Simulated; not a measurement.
**CH4AlGaO: single points with varied inputs**

How do the results and run time of CH4AlGaO respond when the settings are drawn wide?

Computed with an electronic-structure code, Gaussian basis. Level: the settings change from run to run.

### Step 1. The relaxed structure

The structure was relaxed beforehand with PBE0-D4 in a triple-zeta def2 set.

SMILES `[OH][Al]1[CH2][GaH]1`, 8 atoms, charge 0, spin multiplicity 1.

Atoms are counted from 1 here; the program's logs count them from 0.

Bond lengths: O1–Al2 1.693 Å, O1–H5 0.956 Å, Al2–C3 1.924 Å, Al2–Ga4 2.411 Å, C3–Ga4 2.039 Å, C3–H6 1.090 Å, C3–H7 1.118 Å, Ga4–H8 1.573 Å. Angles: Al2–O1–H5 124.1°, O1–Al2–C3 138.8°, O1–Al2–Ga4 163.2°, C3–Al2–Ga4 54.7°, Al2–C3–Ga4 74.9°, Al2–C3–H6 140.9°, Al2–C3–H7 94.3°, Ga4–C3–H6 131.2°, Ga4–C3–H7 95.6°, H6–C3–H7 108.5°, Al2–Ga4–C3 50.4°, Al2–Ga4–H8 167.4°, C3–Ga4–H8 132.2°.

### Step 2. PBEsol/aug-pcseg-2

Options: D4 dispersion.

Input file in.yaml:

```yaml
crystal:
  periodic: [false, false, false]
  atoms:
    - {symbol: O, position_ang: [-1.090515, 1.761911, -1.519894]}
    - {symbol: Al, position_ang: [-0.572653, 0.559353, -0.447141]}
    - {symbol: C, position_ang: [1.059018, -0.044218, 0.373668]}
    - {symbol: Ga, position_ang: [-0.287639, -1.538910, 0.705456]}
    - {symbol: H, position_ang: [-2.000092, 1.886947, -1.786753]}
    - {symbol: H, position_ang: [2.134360, -0.072681, 0.197348]}
    - {symbol: H, position_ang: [0.870865, 0.488834, 1.338133]}
    - {symbol: H, position_ang: [-0.113355, -3.041245, 1.139183]}
basis:
  gaussian: {orbitals: aug-pcseg-2}
hamiltonian: {xc: {name: PBEsol}, dispersion: d4}
output: {forces: true}
```

The run is started by

```console
> dft run in.yaml --threads 2 --pin off --events-out ev --progress --plain --max-ram 4352MiB
```

The program printed:

```text
Functional definition: PBEsol
  name "PBEsol"
  cite "Perdew et al., Phys. Rev. Lett. 100, 136406 (2008) doi:10.1103/PhysRevLett.100.136406"
  cite "Perdew, Burke & Ernzerhof, Phys. Rev. Lett. 77, 3865 (1996) doi:10.1103/PhysRevLett.77.3865"
  parent pbesol
  exchange = pbesol_x
  correlation = pbesol_c
1399 factors; their error is unknown
mean field evaluation 1: about -62024.1076 eV, gradient 1.1e2 eV
mean field evaluation 2: about -61867.9961 eV, gradient 2.3e2 eV
mean field evaluation 4: about -62042.6993 eV, gradient 4.5e1 eV
mean field evaluation 8: about -62048.0211 eV, gradient 7.4e-1 eV
mean field evaluation 16: about -62047.9777 eV, gradient 9.4e-4 eV
mean field -62047.97774463 eV, -2280.2211244852 hartree, gradient 4.8e-5 eV, S^2 0.000000; 0 other end points of the search recorded, 0 dependent functions left out
the calculation of the forces begins
reference -62047.97781998 eV, -2280.2211272542 hartree; 31, 31 occupied and 262, 262 virtual orbitals, 1399 factors
Total energy: -62048.03022406 eV, -2280.2230530689 hartree
Atom 0 at    -1.090515     1.761911    -1.519894 Å, force     0.479594     0.111497    -0.022899 eV/Å
Atom 1 at    -0.572653     0.559353    -0.447141 Å, force    -0.010589    -0.156310     0.172387 eV/Å
Atom 2 at     1.059018    -0.044218     0.373668 Å, force    -0.197811    -0.139304    -0.182973 eV/Å
Atom 3 at    -0.287639    -1.538910     0.705456 Å, force    -0.037548     0.031187     0.032423 eV/Å
Atom 4 at    -2.000092     1.886947    -1.786753 Å, force    -0.544841     0.086514    -0.165427 eV/Å
Atom 5 at     2.134360    -0.072681     0.197348 Å, force     0.342778    -0.025123    -0.034051 eV/Å
Atom 6 at     0.870865     0.488834     1.338133 Å, force    -0.068810     0.133466     0.211600 eV/Å
Atom 7 at    -0.113355    -3.041245     1.139183 Å, force     0.037228    -0.041927    -0.011060 eV/Å
Dipole moment:    -0.157941    -0.005539     0.020313 e Å
```

Wall time 8.5 s (2 threads of Arm Neoverse V2, shared host); peak memory 0.45 GiB.

Largest force 0.576 eV/Å, dipole 0.77 D.

### Step 3. HSE06/def2-mTZVPP

Options: density fitting with def2-universal-jkfit, finite nuclei.

in.yaml, as its differences from that of step 2:

```diff
@@ -12,4 +12,3 @@
 basis:
-  gaussian: {orbitals: aug-pcseg-2}
-hamiltonian: {xc: {name: PBEsol}, dispersion: d4}
-output: {forces: true}
+  gaussian: {orbitals: def2-mTZVPP, fitting: {mean_field: def2-universal-jkfit}, nuclear_model: gaussian}
+hamiltonian: {xc: {name: HSE06}}
```

Launched as before.

The program printed (excerpt; [...] marks lines left out):

```text
Functional definition: HSE06
  name "HSE06"
  cite "Heyd, Scuseria & Ernzerhof, J. Chem. Phys. 118, 8207 (2003) doi:10.1063/1.1564060"
  cite "Krukau, Vydrov, Izmaylov & Scuseria, J. Chem. Phys. 125, 224106 (2006) doi:10.1063/1.2404663"
  cite "Heyd & Scuseria, J. Chem. Phys. 120, 7274 (2004) doi:10.1063/1.1668634"
  cite "Ernzerhof & Perdew, J. Chem. Phys. 109, 3313 (1998) doi:10.1063/1.476928"
  cite "Perdew, Burke & Ernzerhof, Phys. Rev. Lett. 77, 3865 (1996) doi:10.1103/PhysRevLett.77.3865"
  parent pbe
[...]
  # The whole range is PBE's own exchange, as in plane waves. The composition of these papers is wPBEh.
[...]
618 factors; integrals over basis functions are off by at most 8.8e-1 eV
618 factors; integrals over basis functions are off by at most 1.8e-7 eV
[...]
mean field -62111.19946047 eV, -2282.5444796892 hartree, gradient 7.5e-5 eV, S^2 0.000000; 0 other end points of the search recorded, 0 dependent functions left out
reference -62111.19950315 eV, -2282.5444812576 hartree; 31, 31 occupied and 90, 90 virtual orbitals, 618 factors
Total energy: -62111.19950315 eV, -2282.5444812576 hartree
```

It took 2 s on 2 threads of Arm Neoverse V2, shared host; peak memory 0.28 GiB.

### Step 4. wB97X/pcseg-2

Options: multiplicity 3, high accuracy.

in.yaml, as its differences from that of step 3:

```diff
@@ -12,3 +12,5 @@
 basis:
-  gaussian: {orbitals: def2-mTZVPP, fitting: {mean_field: def2-universal-jkfit}, nuclear_model: gaussian}
-hamiltonian: {xc: {name: HSE06}}
+  gaussian: {orbitals: pcseg-2}
+magnetization: {spin_polarized: true, initial_magnetization: 2}
+hamiltonian: {xc: {name: wB97X}}
+accuracy: high
```

Launched as before.

The program printed (excerpt; [...] marks lines left out):

```text
Functional definition: wB97X
  name "wB97X"
  cite "Chai & Head-Gordon, J. Chem. Phys. 128, 084106 (2008) doi:10.1063/1.2834918"
  cite "Becke, J. Chem. Phys. 107, 8554 (1997) doi:10.1063/1.475007"
[...]
  # The coefficients of nought are those of the uniform gas.
[...]
      + exact_x_lr(omega)
[...]
      + integral(e_c_pw_opposite_spin*poly(b97_u_opposite, 1, cos1, cos2, cos3, cos4))
3373 factors; integrals over basis functions are off by at most 7.4e-9 eV
494 factors; integrals over basis functions are off by at most 2.6e-9 eV
[...]
mean field -62125.01744997 eV, -2283.0522814371 hartree, gradient 9.0e-8 eV, S^2 2.003330; 4 other end points of the search recorded, 0 dependent functions left out
reference -62125.01744797 eV, -2283.0522813637 hartree; 32, 30 occupied and 161, 163 virtual orbitals, 3373 factors
Total energy: -62125.01744797 eV, -2283.0522813637 hartree
```

Run time: 1.9 min. Hardware: 2 threads of Arm Neoverse V2, shared host; peak memory 2 GiB.

⟨S²⟩ 2.003.

### Step 5. LC-wPBE/6-31G

Set apart from the defaults: a point charge of 1.00 e beside it.

in.yaml, as its differences from that of step 4:

```diff
@@ -12,5 +12,4 @@
 basis:
-  gaussian: {orbitals: pcseg-2}
-magnetization: {spin_polarized: true, initial_magnetization: 2}
-hamiltonian: {xc: {name: wB97X}}
-accuracy: high
+  gaussian: {orbitals: 6-31G, point_charges: [{charge: 1.00, position_ang: [4.920, -0.389, -0.025]}]}
+hamiltonian: {xc: {name: LC-wPBE}}
+output: {forces: true}
```

The command is unchanged.

The program printed (excerpt; [...] marks lines left out):

```text
Functional definition: LC-wPBE
  name "LC-wPBE"
  cite "Vydrov & Scuseria, J. Chem. Phys. 125, 234109 (2006) doi:10.1063/1.2409292"
  cite "Heyd & Scuseria, J. Chem. Phys. 120, 7274 (2004) doi:10.1063/1.1668634"
  cite "Ernzerhof & Perdew, J. Chem. Phys. 109, 3313 (1998) doi:10.1063/1.476928"
  cite "Perdew, Burke & Ernzerhof, Phys. Rev. Lett. 77, 3865 (1996) doi:10.1103/PhysRevLett.77.3865"
  parent pbe
[...]
719 factors; integrals over basis functions are off by at most 5.3e-4 eV
310 factors; integrals over basis functions are off by at most 1.2e-5 eV
[...]
mean field -62101.31476784 eV, -2282.1812239350 hartree, gradient 2.4e-5 eV, S^2 0.000000; 0 other end points of the search recorded, 0 dependent functions left out
[...]
reference -62101.31476785 eV, -2282.1812239354 hartree; 31, 31 occupied and 37, 37 virtual orbitals, 719 factors
Total energy: -62101.31476785 eV, -2282.1812239354 hartree
Atom 0 at    -1.090515     1.761911    -1.519894 Å, force    -0.211635     0.095071    -0.130958 eV/Å
Atom 1 at    -0.572653     0.559353    -0.447141 Å, force     0.186221    -0.756521     0.336780 eV/Å
Atom 2 at     1.059018    -0.044218     0.373668 Å, force     0.073845    -0.472427     0.589744 eV/Å
Atom 3 at    -0.287639    -1.538910     0.705456 Å, force     0.141114    -0.004861    -0.148060 eV/Å
Atom 4 at    -2.000092     1.886947    -1.786753 Å, force    -0.368064     0.542835    -0.491108 eV/Å
Atom 5 at     2.134360    -0.072681     0.197348 Å, force     0.118391     0.097040    -0.174395 eV/Å
Atom 6 at     0.870865     0.488834     1.338133 Å, force     0.273250     0.054983     0.110567 eV/Å
Atom 7 at    -0.113355    -3.041245     1.139183 Å, force    -0.034374     0.410946    -0.101231 eV/Å
Dipole moment:    -0.735751    -0.118300     0.083739 e Å
```

Run time: 1.9 s. Hardware: 2 threads of Arm Neoverse V2, shared host.

Largest force 0.849 eV/Å, dipole 3.60 D.

### Step 6. BHLYP/def2-SVPD

This run has charge +1, multiplicity 2, D3(BJ) with three-body dispersion.

in.yaml, as its differences from that of step 5:

```diff
@@ -12,4 +12,6 @@
 basis:
-  gaussian: {orbitals: 6-31G, point_charges: [{charge: 1.00, position_ang: [4.920, -0.389, -0.025]}]}
-hamiltonian: {xc: {name: LC-wPBE}}
+  gaussian: {orbitals: def2-SVPD}
+total_charge: 1
+magnetization: {spin_polarized: true, initial_magnetization: 1}
+hamiltonian: {xc: {name: BHLYP}, dispersion: d3bjatm}
 output: {forces: true}
```

Launched as before.

The program printed (excerpt; [...] marks lines left out):

```text
Functional definition: BHLYP
  name "BHLYP"
  cite "Becke, J. Chem. Phys. 98, 1372 (1993) doi:10.1063/1.464304"
  cite "Becke, Phys. Rev. A 38, 3098 (1988) doi:10.1103/PhysRevA.38.3098"
  cite "Lee, Yang & Parr, Phys. Rev. B 37, 785 (1988) doi:10.1103/PhysRevB.37.785"
[...]
1314 factors; integrals over basis functions are off by at most 1.4e-3 eV
[...]
mean field -62102.92301298 eV, -2282.2403258540 hartree, gradient 5.8e-5 eV, S^2 0.755442; 2 other end points of the search recorded, 0 dependent functions left out
[...]
reference -62102.92320881 eV, -2282.2403330504 hartree; 31, 30 occupied and 106, 107 virtual orbitals, 1314 factors
Total energy: -62103.15736774 eV, -2282.2489382325 hartree
Atom 0 at    -1.090515     1.761911    -1.519894 Å, force    -0.520151    -0.956814     0.724938 eV/Å
Atom 1 at    -0.572653     0.559353    -0.447141 Å, force     1.181653     2.387259    -1.551978 eV/Å
Atom 2 at     1.059018    -0.044218     0.373668 Å, force    -1.837369     0.793126     0.728854 eV/Å
Atom 3 at    -0.287639    -1.538910     0.705456 Å, force     1.742137    -2.188175     1.024960 eV/Å
Atom 4 at    -2.000092     1.886947    -1.786753 Å, force     0.139302     0.291329    -0.204650 eV/Å
Atom 5 at     2.134360    -0.072681     0.197348 Å, force    -0.143565    -0.576493    -0.466079 eV/Å
Atom 6 at     0.870865     0.488834     1.338133 Å, force     0.010669    -0.141578    -0.131569 eV/Å
Atom 7 at    -0.113355    -3.041245     1.139183 Å, force    -0.572676     0.391348    -0.124477 eV/Å
Dipole moment:    -0.407769    -0.096828     0.182364 e Å
```

Wall time 9 s (2 threads of Arm Neoverse V2, shared host); peak memory 0.5 GiB.

Largest force 3.083 eV/Å, ⟨S²⟩ 0.755.

### Step 7. PBE0-DH/def2-SVP

in.yaml, as its differences from that of step 6:

```diff
@@ -12,6 +12,4 @@
 basis:
-  gaussian: {orbitals: def2-SVPD}
-total_charge: 1
-magnetization: {spin_polarized: true, initial_magnetization: 1}
-hamiltonian: {xc: {name: BHLYP}, dispersion: d3bjatm}
+  gaussian: {orbitals: def2-SVP}
+hamiltonian: {xc: {name: PBE0-DH}}
 output: {forces: true}
```

The command is unchanged.

The program printed (excerpt; [...] marks lines left out):

```text
Functional definition: PBE0-DH
  name "PBE0-DH"
  cite "Brémond & Adamo, J. Chem. Phys. 135, 024106 (2011) doi:10.1063/1.3604569"
  cite "Perdew, Burke & Ernzerhof, Phys. Rev. Lett. 77, 3865 (1996) doi:10.1103/PhysRevLett.77.3865"
[...]
964 factors; integrals over basis functions are off by at most 1.4e-3 eV
[...]
mean field -62092.60896322 eV, -2281.8612915165 hartree, gradient 7.9e-6 eV, S^2 0.000000; 0 other end points of the search recorded, 0 dependent functions left out
16 core orbitals not correlated: weight in the atoms' cores, before any rotation towards them, 1.000 or more for the frozen orbitals, at most 0.000 for the correlated occupied ones
reference -62092.60898460 eV, -2281.8612923021 hartree; 15, 15 occupied and 67, 67 virtual orbitals, 964 factors
second order -20.40622818 eV of doubles, -0.00000000 eV of singles
[...]
Total energy: -62095.15976312 eV, -2281.9550316838 hartree
Atom 0 at    -1.090515     1.761911    -1.519894 Å, force    -0.161247     0.032400    -0.059144 eV/Å
Atom 1 at    -0.572653     0.559353    -0.447141 Å, force     0.110932    -0.075301     0.082262 eV/Å
Atom 2 at     1.059018    -0.044218     0.373668 Å, force    -0.224562    -0.134278     0.007305 eV/Å
Atom 3 at    -0.287639    -1.538910     0.705456 Å, force     0.078500     0.016204    -0.029522 eV/Å
Atom 4 at    -2.000092     1.886947    -1.786753 Å, force     0.046427     0.047333    -0.026034 eV/Å
Atom 5 at     2.134360    -0.072681     0.197348 Å, force     0.217073    -0.015925    -0.060133 eV/Å
Atom 6 at     0.870865     0.488834     1.338133 Å, force    -0.051117     0.045734     0.093999 eV/Å
Atom 7 at    -0.113355    -3.041245     1.139183 Å, force    -0.016006     0.083832    -0.008732 eV/Å
Dipole moment:    -0.240560     0.018116     0.001894 e Å
```

Wall time 6 s (2 threads of Arm Neoverse V2, shared host).

Largest force 0.262 eV/Å, dipole 1.16 D.

### Step 8. RPBE/pcseg-2

Set apart from the defaults: charge +1, multiplicity 2, atoms shaken by 0.08 Å, D3(BJ) dispersion, relativity set to none.

Input file in.yaml:

```yaml
crystal:
  periodic: [false, false, false]
  atoms:
    - {symbol: O, position_ang: [-0.925943, 1.765725, -1.510636]}
    - {symbol: Al, position_ang: [-0.531765, 0.556483, -0.443373]}
    - {symbol: C, position_ang: [0.962139, 0.092742, 0.457263]}
    - {symbol: Ga, position_ang: [-0.316361, -1.610755, 0.808342]}
    - {symbol: H, position_ang: [-1.796102, 1.911787, -1.707293]}
    - {symbol: H, position_ang: [2.212969, -0.105518, 0.136027]}
    - {symbol: H, position_ang: [0.895525, 0.357372, 1.227730]}
    - {symbol: H, position_ang: [-0.063988, -3.143182, 1.157022]}
basis:
  gaussian: {orbitals: pcseg-2}
total_charge: 1
magnetization: {spin_polarized: true, initial_magnetization: 1}
hamiltonian: {xc: {name: RPBE}, dispersion: d3bj, pseudopotentials: {relativity: none}}
output: {forces: true}
```

Same command.

The program printed (excerpt; [...] marks lines left out):

```text
Functional definition: RPBE
  name "RPBE"
  cite "Hammer, Hansen & Nørskov, Phys. Rev. B 59, 7413 (1999) doi:10.1103/PhysRevB.59.7413"
  cite "Perdew, Burke & Ernzerhof, Phys. Rev. Lett. 77, 3865 (1996) doi:10.1103/PhysRevLett.77.3865"
[...]
1160 factors; their error is unknown
[...]
mean field -62113.72234777 eV, -2282.6371940875 hartree, gradient 5.7e-5 eV, S^2 0.753376; 1 other end points of the search recorded, 0 dependent functions left out
[...]
reference -62113.72240818 eV, -2282.6371963075 hartree; 31, 30 occupied and 162, 163 virtual orbitals, 1160 factors
Total energy: -62114.85653645 eV, -2282.6788747525 hartree
Atom 0 at    -0.925943     1.765725    -1.510636 Å, force     2.936279    -0.575608     0.630294 eV/Å
Atom 1 at    -0.531765     0.556483    -0.443373 Å, force    -0.495480     1.131762    -1.028686 eV/Å
Atom 2 at     0.962139     0.092742     0.457263 Å, force     5.786140    -8.530934   -20.064494 eV/Å
Atom 3 at    -0.316361    -1.610755     0.808342 Å, force     1.080076    -0.985653     0.151294 eV/Å
Atom 4 at    -1.796102     1.911787    -1.707293 Å, force    -3.855518     1.055030    -1.292398 eV/Å
Atom 5 at     2.212969    -0.105518     0.136027 Å, force    -3.655255     0.253584     0.720165 eV/Å
Atom 6 at     0.895525     0.357372     1.227730 Å, force    -1.458051     7.348392    20.862059 eV/Å
Atom 7 at    -0.063988    -3.143182     1.157022 Å, force    -0.338191     0.303427     0.021767 eV/Å
Dipole moment:    -0.303756    -0.124867     0.142623 e Å
```

Wall time 6 s (2 threads of Arm Neoverse V2, shared host); peak memory 0.27 GiB.

Largest force 22.557 eV/Å, ⟨S²⟩ 0.753.

### Step 9. r2SCANh/aug-cc-pVTZ

Set apart from the defaults: atoms shaken by 0.15 Å.

Input file in.yaml:

```yaml
crystal:
  periodic: [false, false, false]
  atoms:
    - {symbol: O, position_ang: [-1.042536, 1.619146, -1.600974]}
    - {symbol: Al, position_ang: [-0.674915, 0.783579, -0.477186]}
    - {symbol: C, position_ang: [0.999530, -0.079662, 0.395071]}
    - {symbol: Ga, position_ang: [-0.314993, -1.617946, 0.638715]}
    - {symbol: H, position_ang: [-2.365406, 1.958610, -1.882635]}
    - {symbol: H, position_ang: [2.071296, -0.055220, 0.028899]}
    - {symbol: H, position_ang: [0.890053, 0.322593, 1.405760]}
    - {symbol: H, position_ang: [-0.112714, -3.004969, 0.982057]}
basis:
  gaussian: {orbitals: aug-cc-pVTZ}
hamiltonian: {xc: {name: r2SCANh}}
output: {forces: true}
```

Same command.

The program printed (excerpt; [...] marks lines left out):

```text
Functional definition: r2SCANh
  name "r2SCANh"
  cite "Bursch, Neugebauer, Ehlert & Grimme, J. Chem. Phys. 156, 134105 (2022) doi:10.1063/5.0086040"
  cite "Furness, Kaplan, Ning, Perdew & Sun, J. Phys. Chem. Lett. 11, 8208 (2020) doi:10.1021/acs.jpclett.0c02405"
  cite "Furness, Kaplan, Ning, Perdew & Sun, J. Phys. Chem. Lett. 11, 9248 (2020) doi:10.1021/acs.jpclett.0c03077"
  parent r2scan
[...]
1482 factors; their error is unknown
[...]
mean field -62119.28087275 eV, -2282.8414661125 hartree, gradient 6.5e-5 eV, S^2 0.000000; 0 other end points of the search recorded, 0 dependent functions left out
[...]
reference -62119.28089808 eV, -2282.8414670437 hartree; 31, 31 occupied and 262, 262 virtual orbitals, 1482 factors
Total energy: -62119.28089808 eV, -2282.8414670437 hartree
Atom 0 at    -1.042536     1.619146    -1.600974 Å, force    -9.548648     9.687065   -11.813274 eV/Å
Atom 1 at    -0.674915     0.783579    -0.477186 Å, force     4.631708    -9.907287    11.734180 eV/Å
Atom 2 at     0.999530    -0.079662     0.395071 Å, force     0.041224     0.682698    -1.843733 eV/Å
Atom 3 at    -0.314993    -1.617946     0.638715 Å, force    -0.680098     3.222874    -0.875796 eV/Å
Atom 4 at    -2.365406     1.958610    -1.882635 Å, force     6.049316    -1.550939     1.196893 eV/Å
Atom 5 at     2.071296    -0.055220     0.028899 Å, force    -1.022213    -0.151573     0.744250 eV/Å
Atom 6 at     0.890053     0.322593     1.405760 Å, force     0.151901     0.253633     0.380223 eV/Å
Atom 7 at    -0.112714    -3.004969     0.982057 Å, force     0.376809    -2.236472     0.477257 eV/Å
Dipole moment:    -0.320526     0.275870    -0.155665 e Å
```

It took 19 s on 2 threads of Arm Neoverse V2, shared host; peak memory 1 GiB.

Largest force 18.016 eV/Å, dipole 2.16 D.

### Step 10. PBEsol/6-31G

This run has atoms shaken by 0.15 Å, D4 dispersion.

Input file in.yaml:

```yaml
crystal:
  periodic: [false, false, false]
  atoms:
    - {symbol: O, position_ang: [-1.299983, 1.938606, -1.349927]}
    - {symbol: Al, position_ang: [-0.559580, 0.584375, -0.191620]}
    - {symbol: C, position_ang: [0.697367, 0.054101, 0.507024]}
    - {symbol: Ga, position_ang: [-0.452342, -1.623537, 0.550588]}
    - {symbol: H, position_ang: [-1.859805, 2.151962, -1.735753]}
    - {symbol: H, position_ang: [2.037024, -0.114797, 0.428309]}
    - {symbol: H, position_ang: [0.949464, 0.279590, 1.311971]}
    - {symbol: H, position_ang: [0.046456, -3.110684, 1.062128]}
basis:
  gaussian: {orbitals: 6-31G}
hamiltonian: {xc: {name: PBEsol}, dispersion: d4}
output: {forces: true}
```

Launched as before.

The program printed (excerpt; [...] marks lines left out):

```text
Functional definition: PBEsol
  name "PBEsol"
  cite "Perdew et al., Phys. Rev. Lett. 100, 136406 (2008) doi:10.1103/PhysRevLett.100.136406"
  cite "Perdew, Burke & Ernzerhof, Phys. Rev. Lett. 77, 3865 (1996) doi:10.1103/PhysRevLett.77.3865"
  parent pbesol
[...]
722 factors; integrals over basis functions are off by at most 5.2e-4 eV
[...]
mean field -62024.63400725 eV, -2279.3632579597 hartree, gradient 1.6e-5 eV, S^2 0.000000; 0 other end points of the search recorded, 0 dependent functions left out
[...]
reference -62024.63405974 eV, -2279.3632598885 hartree; 31, 31 occupied and 37, 37 virtual orbitals, 722 factors
Total energy: -62024.68882433 eV, -2279.3652724501 hartree
Atom 0 at    -1.299983     1.938606    -1.349927 Å, force    29.448731   -12.927736    21.293887 eV/Å
Atom 1 at    -0.559580     0.584375    -0.191620 Å, force   -13.518955     7.975016    -9.479788 eV/Å
Atom 2 at     0.697367     0.054101     0.507024 Å, force    12.258490    -9.463787    -7.007790 eV/Å
Atom 3 at    -0.452342    -1.623537     0.550588 Å, force    -0.143147    -1.359418     0.460550 eV/Å
Atom 4 at    -1.859805     2.151962    -1.735753 Å, force   -27.855547    10.417698   -19.047323 eV/Å
Atom 5 at     2.037024    -0.114797     0.428309 Å, force    -3.408168     0.502796    -1.035829 eV/Å
Atom 6 at     0.949464     0.279590     1.311971 Å, force     3.371304     4.115635    15.054771 eV/Å
Atom 7 at     0.046456    -3.110684     1.062128 Å, force    -0.152708     0.739796    -0.238478 eV/Å
Dipole moment:     0.139423    -0.116402     0.218618 e Å
```

It took 1.4 s on 2 threads of Arm Neoverse V2, shared host.

Largest force 38.572 eV/Å, dipole 1.37 D.

### Step 11. The runs in one table

```tsv
level	charge	multiplicity	geometry	functions	energy (eV)	time
PBEsol/aug-pcseg-2	0	1	relaxed	293	-62048.030	8.5 s
HSE06/def2-mTZVPP	0	1	relaxed	121	-62111.200	2 s
wB97X/pcseg-2	0	3	relaxed	193	-62125.017	1.9 min
LC-wPBE/6-31G	0	1	relaxed, point charge	68	-62101.315	1.9 s
BHLYP/def2-SVPD	1	2	relaxed	137	-62103.157	9 s
PBE0-DH/def2-SVP	0	1	relaxed	98	-62095.160	6 s
RPBE/pcseg-2	1	2	shaken	193	-62114.857	6 s
r2SCANh/aug-cc-pVTZ	0	1	shaken	293	-62119.281	19 s
PBEsol/6-31G	0	1	shaken	68	-62024.689	1.4 s
```

### Step 12. Results

| quantity | value |
| --- | --- |
| runs | 9 |
| quickest | PBEsol/6-31G, 1.4 s |
| slowest | wB97X/pcseg-2, 1.9 min |
| spread of total energies, same state and geometry | 63.2 eV |
| dipole, same state and geometry | 0.77 to 1.16 D |

Run time spans a factor of 83, from PBEsol/6-31G to wB97X/pcseg-2. The jobs differ in tasks and options as well as level. The totals spread over 63 eV; they can't be compared across methods or bases. At the PBE0-D4/def2-TZVP geometry and in the same state, runs without warnings or point charges leave forces up to 0.58 eV/Å (PBEsol/aug-pcseg-2), against 38.6 eV/Å where the atoms were moved.
